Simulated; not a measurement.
# ScZn: stress in a strained cell, part 2 of 2

ScZn is deformed so: equal xx and yy strain of -2 %. What stress and forces result, by LAPW, PAW and all-electron datasets made for the crystal?

DFT PBEsol; a database cell (COD). «Crystal datasets» are all-electron PAW datasets made for this crystal. The steps go on from the part before.

**5. Datasets made for this crystal**

The input, input.yaml:

```yaml
crystal:
  lattice:
    - [3.283, 0.0, 0.0]
    - [0.0, 3.283, 0.0]
    - [0.0, 0.0, 3.35]
  atoms:
    - { symbol: Sc, position: [0.0, 0.0, 0.0] }
    - { symbol: Zn, position: [0.5, 0.5, 0.5] }
kpoints:
  mp_grid: { grid: [10, 10, 10] }
scf:
  occupations: { method: fermi_dirac, width: 0.03 }
hamiltonian:
  xc: pbesol
  pseudopotentials: { kind: all_electron, datasets: crystal }
output:
  forces: true
  stress: true
  eigenvalues: true
  efg: { contact_densities: true }
```

Command:

```console
> dft run input.yaml --threads 1 --pin off --max-ram 3072MiB --backend cpu --events-out ev --progress --plain --runs-dir out
```

What it wrote:

```text
hamiltonian.pseudopotentials.datasets: crystal makes datasets for this crystal and solves the spheres of its atoms anew in each pass: cutoff 240.0 eV, the density's 960.0 eV; for an error of 0.50 meV an atom under PBE, 1.0 meV for the cell; an energy difference from a run of another recipe may be off by several times the error for the cell, under r2SCAN by more, where some 0.1 meV an atom stays at smaller errors; Sc in spheres of 1.376 Å, 11 of its electrons in bands; Zn in spheres of 1.376 Å, 12 of its electrons in bands
band count auto-derived: 17 (N_el = 23.0; filled up to band 12; 16 by the electrons, moments and atoms)
Engine: dft
Pseudopotentials: kind: all_electron
Pseudopotential: Sc, paw, valence charge 11, recommended cutoff 240 eV (normal), Koelling and Harmon's equation, gaussian nucleus
Pseudopotential: Zn, paw, valence charge 12, recommended cutoff 240 eV (normal), Koelling and Harmon's equation, gaussian nucleus
Functional definition: PBEsol
  exchange = pbesol_x
  correlation = pbesol_c
Crystal: 2 atoms, lattice volume = 36.107 Å³
Basis set: ecut = 240 eV, 305 PW (Γ), exchange–correlation on 36×36×36 points (8 copies of the dense FFT grid, shifted against one another)
Bands: 17, of which v1, the nominal top of the filled ones, is band 12 counted from 1 (11 counted from 0)
Symmetry: 16 space group operations
Space group: P4/mmm (ITA 123), of the structure as read, at distance tolerance 3.3e-5 Å
k-points: 126 of 1000
Non-local potential: Sc, projectors of the file, l = 0: 3, l = 1: 2, l = 2: 2
Non-local potential: Zn, projectors of the file, l = 0: 1, l = 1: 1, l = 2: 2
PAW form: soft (Blöchl's): semilocal exchange-correlation on the pseudo side does not see the compensation charge
PAW one-centre angular grid: Sc, 590 points (default); XC on its mesh's 1957 points in the sphere
PAW one-centre angular grid: Zn, 590 points (default); XC on its mesh's 1925 points in the sphere
Initial density: superposition of atomic densities (neutral atoms: chi_scale 0, normalization atom)
Initial wavefunctions: pseudopotential atomic-orbital guess
Functional: x = pbesol(κ = 0.804, μ = 0.12345679012345678), c = pbesol(β = 0.046)
iter 1 solved again at ethr=3.48e-3 eV; its pass at ethr=1.00e-1 eV (dr2=8.01e-1 eV) is discarded
SCF iter   1: F=—  HF=-69607.048541 eV  |F-HF|=—  |Δ(HF+E_count)|=         —  Δρ=4.51e-2  dr2=7.71e-1  ethr=3.48e-3  ⟨swp⟩=2.4  Hψ=11034  notcnv=0
preconditioner: auto → none  [metal: Δε(μ)=0.012 eV  Ē_g=14.298 eV  σ=0.030 eV  W_gap=0.10  n_scr=6 (ndim 8)  ℏωp=28.3 eV  f_vac=0.000  D(μ)=1.67/eV (n_scr^D=18)  sad-step TF]
SCF iter   2: F=—  HF=-69606.888330 eV  |F-HF|=—  |Δ(HF+E_count)|=   1.60e-1  Δρ=1.71e-2  dr2=1.26e-1  ethr=3.35e-3  ⟨swp⟩=3.0  Hψ=5005  notcnv=0
SCF iter   3: F=—  HF=-69606.825978 eV  |F-HF|=—  |Δ(HF+E_count)|=   6.24e-2  Δρ=1.14e-2  dr2=6.07e-2  ethr=5.46e-4  ⟨swp⟩=4.0  Hψ=5470  notcnv=0
SCF iter   4: F=—  HF=-69606.813404 eV  |F-HF|=—  |Δ(HF+E_count)|=   1.26e-2  Δρ=4.21e-3  dr2=1.12e-2  ethr=2.64e-4  ⟨swp⟩=3.3  Hψ=6519  notcnv=0
iter 5 solved again at ethr=5.58e-7 eV; its pass at ethr=4.85e-5 eV (dr2=1.28e-4 eV) is discarded
SCF iter   5: F=—  HF=-69606.811187 eV  |F-HF|=—  |Δ(HF+E_count)|=   2.22e-3  Δρ=8.82e-4  dr2=1.45e-4  ethr=5.58e-7  ⟨swp⟩=3.0  Hψ=10161  notcnv=0
SCF iter   6: F=—  HF=-69606.811665 eV  |F-HF|=—  |Δ(HF+E_count)|=   4.78e-4  Δρ=5.62e-4  dr2=6.86e-5  ethr=5.58e-7  ⟨swp⟩=3.2  Hψ=3952  notcnv=0
SCF iter   7: F=—  HF=-69606.811942 eV  |F-HF|=—  |Δ(HF+E_count)|=   2.77e-4  Δρ=7.83e-5  dr2=1.45e-6  ethr=2.98e-7  ⟨swp⟩=3.7  Hψ=4298  notcnv=0
SCF iter   8: F=—  HF=-69606.811946 eV  |F-HF|=—  |Δ(HF+E_count)|=   3.98e-6  Δρ=1.90e-5  dr2=7.72e-8  ethr=6.29e-9  ⟨swp⟩=3.9  Hψ=4717  notcnv=0
SCF iter   9: F=-69606.811946 eV  HF=-69606.811946 eV  |F-HF|=1.68e-8  |Δ(HF+E_count)|=   2.35e-7  Δρ=6.95e-6  dr2=1.76e-8  ethr=3.36e-10  ⟨swp⟩=3.9  Hψ=4818  notcnv=0
SCF 1 converged in 9 iterations: F = -69606.811950 eV  dr2 = 1.76e-8
  Residual-converged pass: ⟨swp⟩=4.1  Hψ=5354  notcnv=0  max |occ|·‖R‖ = 5.3e-6 eV (tolerance 5.3e-6 eV)  dr2=1.68e-8  dr2_onsite=1.79e-8  max |Δocc| = 9.7e-10
SCF converged after 9 iterations
Free energy (F): -69606.811950 eV
Harris-Foulkes:  -69606.811950 eV  (|F-HF|=1.68e-8)
Internal energy: -69606.805339 eV  (E = F + TS)
E sigma→0 (E₀):  -69606.808645 eV
Entropy (-TS):   -0.006611 eV (-3.305 meV/atom)
Past the cutoff: the bands carry plane waves up to 1.75 times it, of which those up to 1.5 times it add -0.000353 eV an atom, each by itself; the spheres take 0.000268 eV an atom off the energy for waves past 1.75 times it
By the cutoff:   a pressure is off by up to 0.007 GPa (1.2 times the spheres' own share and the shells' term, over an atom's volume, and 0.004 GPa: a bound that held against runs at twice the plane waves)
Past the cutoffs: a stress includes 0.0013 GPa for waves and charges beyond them, in addition to the slope of what the spheres take
In the spheres:  the bands' charges fall short by 5.1e-6 e at most (sound up to 1e-3)
Fermi energy:    12.331939 eV
--- Per-component energies (eV) ---
  The terms above E_closure are by the made datasets' own strengths, without shells solved beside the bands.
--- Forces (eV/Å), atoms counted from 1 ---
  atom   1  Sc    -0.00000000     0.00000000     0.00000000
  atom   2  Zn    -0.00000000    -0.00000000    -0.00000000
  max |Σ_I F_I| component: 1.12e-29 eV/Å
--- Stress (GPa, compression-positive) ---
        0.123033       0.000000       0.000000
        0.000000       0.123033       0.000000
        0.000000       0.000000      -0.991739
  P = ⅓ Tr σ = -0.2486 GPa (-2.486 kbar)
--- PAW observables at the nuclei: V_zz in 10²¹ V/m², potentials from the cell's mean, atoms counted from 1 ---
  atom   1  Sc V_zz =    -0.021586   η = 0.0000   by run symmetry: allowed
            electrostatic potential = -2369.479475 V   contact ρ = 48473.979806 e/Å³
  atom   2  Zn V_zz =    -0.027756   η = 0.0000   by run symmetry: allowed
            electrostatic potential = -3943.848509 V   contact ρ = 166361.266728 e/Å³
--- Band table (eV; the first three rows and the last of 126) ---
  k-point 0: bands = ["-37.0345", "-15.6739", "-15.6591", "-15.6591", "4.5441", "5.1572", "5.1610", "5.4815", "5.4815", "5.4977", "12.3968", "12.4090", "15.3537", "15.3537", "15.4190"]
  k-point 1: bands = ["-37.0330", "-15.6920", "-15.6576", "-15.6576", "4.6920", "5.1661", "5.1878", "5.4758", "5.4758", "5.5004", "12.3258", "12.4173", "15.0770", "15.0770", "15.4202"]
  k-point 2: bands = ["-37.0291", "-15.7390", "-15.6539", "-15.6539", "5.0676", "5.1897", "5.3200", "5.4610", "5.4610", "5.5075", "11.8942", "12.4729", "14.5480", "14.5480", "15.4233"]
  k-point 125: bands = ["-36.9805", "-15.8263", "-15.8263", "-15.8009", "5.2626", "5.2715", "5.2715", "5.6728", "5.6897", "10.5337", "10.5706", "10.5706", "13.2278", "16.1523", "16.2399"]
```

Wall time 15 s (1 thread of Arm Neoverse V1, shared host); peak memory 0.5 GiB.

Read from it: pressure -0.25 GPa; no gap; Vzz Sc1 -0.02 (η = 0.00), Zn2 -0.03 (η = 0.00) (10²¹ V/m²).

**6. Stress and forces compared**

Stress (GPa, compression positive):

| method | xx | yy | zz | yz | xz | xy |
| --- | --- | --- | --- | --- | --- | --- |
| LAPW | 0.12 | 0.12 | -0.99 | 0.00 | 0.00 | 0.00 |
| PAW | 0.12 | 0.12 | -0.99 | 0.00 | 0.00 | 0.00 |
| crystal datasets | 0.12 | 0.12 | -0.99 | 0.00 | 0.00 | 0.00 |

| method | pressure (GPa) | Vzz Sc1 (10²¹ V/m²) | Vzz Zn2 (10²¹ V/m²) | SCF cycles, all passes |
| --- | --- | --- | --- | --- |
| LAPW | -0.25 | – | – | 8 |
| PAW | -0.25 | -0.02 | -0.03 | 7 |
| crystal datasets | -0.25 | -0.02 | -0.03 | 9 |

**7. Summary of results**

The summary covers parts 1 to 2.

```
                                 quantity                                              value
                                 pressure  LAPW -0.25, PAW -0.25, crystal datasets -0.25 GPa
largest shear or deviatoric stress (LAPW)                                           0.74 GPa
```

What this shows: The largest part of the stress beyond the pressure is 0.74 GPa in size, in the zz component; the atoms are carried along and not relaxed. No run of the undeformed cell stands beside it, so the pressure holds what the given cell had before the change. PAW: stress within 0.01 GPa of LAPW. Crystal datasets: stress within 0.01 GPa of LAPW.
